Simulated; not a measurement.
# SnO (P4/nmm): phonon calculation by finite displacements, by script

How does SnO (P4/nmm) vibrate, and is it dynamically stable? A script is to give a phonon calculation by finite displacements; the system is SnO (P4/nmm).

Computed with an electronic-structure code, driven from Python. Level of theory: DFT PBE+D3(BJ) with three-body term, plane waves, PAW.

**1. The structure**

Symmetry: P4/nmm, No. 129, tetragonal system. The conventional cell has a = 3.799 Å, b = 3.799 Å, c = 4.841 Å, α = 90.00°, β = 90.00°, γ = 90.00°. Around Sn (site symmetry 4mm) lie 4 O at 2.22 Å. Around O (site symmetry -4m2) lie 4 Sn at 2.22 Å.

The script holds or builds the structure itself.

**2. Script**

Input file run_phonons.py:

```python
'''Harmonic phonons of SnO.'''

from pathlib import Path
import warnings

import dft as az
from ase import Atoms
import numpy as np


def main() -> None:
    warnings.simplefilter('ignore', az.DeckWarning)

    atoms = Atoms(
        ['Sn', 'Sn', 'O', 'O'],
        scaled_positions=[
            (0.5, 0.0, 0.2369),
            (0.0, 0.5, 0.7631),
            (0.0, 0.0, 0.0),
            (0.5, 0.5, 0.0),
        ],
        cell=[
            (3.7986, 0.0, 0.0),
            (0.0, 3.7986, 0.0),
            (0.0, 0.0, 4.8408),
        ],
        pbc=True,
    )
    crystal = az.Crystal.from_ase(atoms)

    # the cell itself: zone-centre modes alone
    setup = (
        crystal.calculation()
        .functional(az.Functional.PBE, dispersion='d3bjatm')
        .basis(450)
        .occupations('fixed')
        .kpoints(5, 5, 4)
        .phonons('fd', supercell=1)
    )
    done = setup.run(threads=1, runs_dir='runs')
    folder = Path(done.output_folder) / 'results'
    ph = done.phonons

    for mode, w in enumerate(ph.gamma_omega_inv_cm, start=1):
        print(f'Gamma mode {mode:2d}: {w:8.1f} 1/cm  {w / 33.35641:7.3f} THz')
    print(f'{ph.n_members} displaced supercells, sum-rule residual {ph.asr_residual_pre_ev_ang2:.1e} eV/A^2')
    optical = np.sort(ph.gamma_omega_inv_cm)
    print('imaginary modes at Gamma:', int((optical < -10).sum()), '- highest mode', round(float(optical[-1]), 1), '1/cm')


if __name__ == '__main__':
    main()
```

**3. What the engine is handed**

The package turns the script's settings into the engine's input:

```yaml
crystal:
  lattice:
    - [3.7986, 0.0, 0.0]
    - [0.0, 3.7986, 0.0]
    - [0.0, 0.0, 4.8408]
  atoms:
    - { symbol: Sn, position: [0.5, 0.0, 0.2369] }
    - { symbol: Sn, position: [0.0, 0.5, 0.7631] }
    - { symbol: O, position: [0.0, 0.0, 0.0] }
    - { symbol: O, position: [0.5, 0.5, 0.0] }
basis:
  ecutwfc: 450.0
kpoints:
  mp_grid:
    grid: [5, 5, 4]
hamiltonian:
  xc: pbe
  dispersion: d3bjatm
scf:
  occupations:
    method: fixed
phonons:
  method: fd
  supercell: [1, 1, 1]
```

**4. Running it**

Started as:

```console
$ python run_phonons.py
```

Output:

```text
RunWarning: on the 16×16×13 q-mesh 18 entries of the irreducible table, 1.082e-2 modes per cell, the lowest at 0.00 cm⁻¹, stand at or below zero and are read as no rigid motion or as one in doubt: the zero-point energy, F, S and C_V leave that weight out. The structure may be unstable at those wave vectors; or the force constants reach too short, and between the wave vectors that fix them their [...]
Gamma mode  1:      0.0 1/cm    0.000 THz
Gamma mode  2:      0.0 1/cm    0.000 THz
Gamma mode  3:      0.0 1/cm    0.000 THz
Gamma mode  4:    116.5 1/cm    3.493 THz
Gamma mode  5:    116.5 1/cm    3.493 THz
Gamma mode  6:    212.6 1/cm    6.375 THz
Gamma mode  7:    280.6 1/cm    8.411 THz
Gamma mode  8:    280.6 1/cm    8.411 THz
Gamma mode  9:    350.7 1/cm   10.514 THz
Gamma mode 10:    378.0 1/cm   11.333 THz
Gamma mode 11:    471.3 1/cm   14.128 THz
Gamma mode 12:    471.3 1/cm   14.128 THz
3 displaced supercells, sum-rule residual 3.6e-04 eV/A^2
imaginary modes at Gamma: 0 - highest mode 471.3 1/cm
```

(Warnings from the package without file and line, shortened.)

Run time: 11 s. Hardware: 1 thread of INTEL XEON PLATINUM 8581C at 2.30GHz (Emerald Rapids), shared host; peak memory 0.47 GiB.

**5. Size and end state of the run**

The report of the run holds:

```tsv
item	value
SCF cycles in all	32
k-points solved	18
plane waves	1521
bands	24
valence electrons	40
free energy (eV)	-13184.25248
Fermi level (eV)	10.085
lowest empty less highest filled level on the mesh, by band count (eV)	0.472
```

**6. The modes**

Frequencies in cm⁻¹ (negative: imaginary):

| q | frequencies |
| --- | --- |
| 0.000 0.000 0.000 | 0 0 0 117 117 213 281 281 351 378 471 471 |

**7. What came out**

| quantity | value |
| --- | --- |
| free energy | -13184.2525 eV (-3296.0631 eV/atom) |
| gap on the mesh | 0.47 eV |
| largest force | 0.503 eV/Å |
| highest frequency | 471 cm⁻¹ |
| imaginary modes at these points | none |

In words: The long-range field of a polar crystal is left out, so longitudinal optical modes near Γ lie too low. No mode at these points is imaginary. Only Γ is listed, so instabilities elsewhere in the zone are not shown. The highest lies at 471 cm⁻¹ (14.1 THz). On the mesh the gap is 0.47 eV; the true edges may lie between its points. Forces reach 0.50 eV/Å, so the atoms aren't at rest. Caveats:
- The cell isn't relaxed first, so the values belong to this volume.
- No non-analytic term is added, so at the zone centre the longitudinal optical modes of a polar crystal aren't split off.
- The structure is taken as given and the supercell is small; imaginary modes can come from an unrelaxed or unstable start.
- The script silences the program's warnings, which a real study should read.
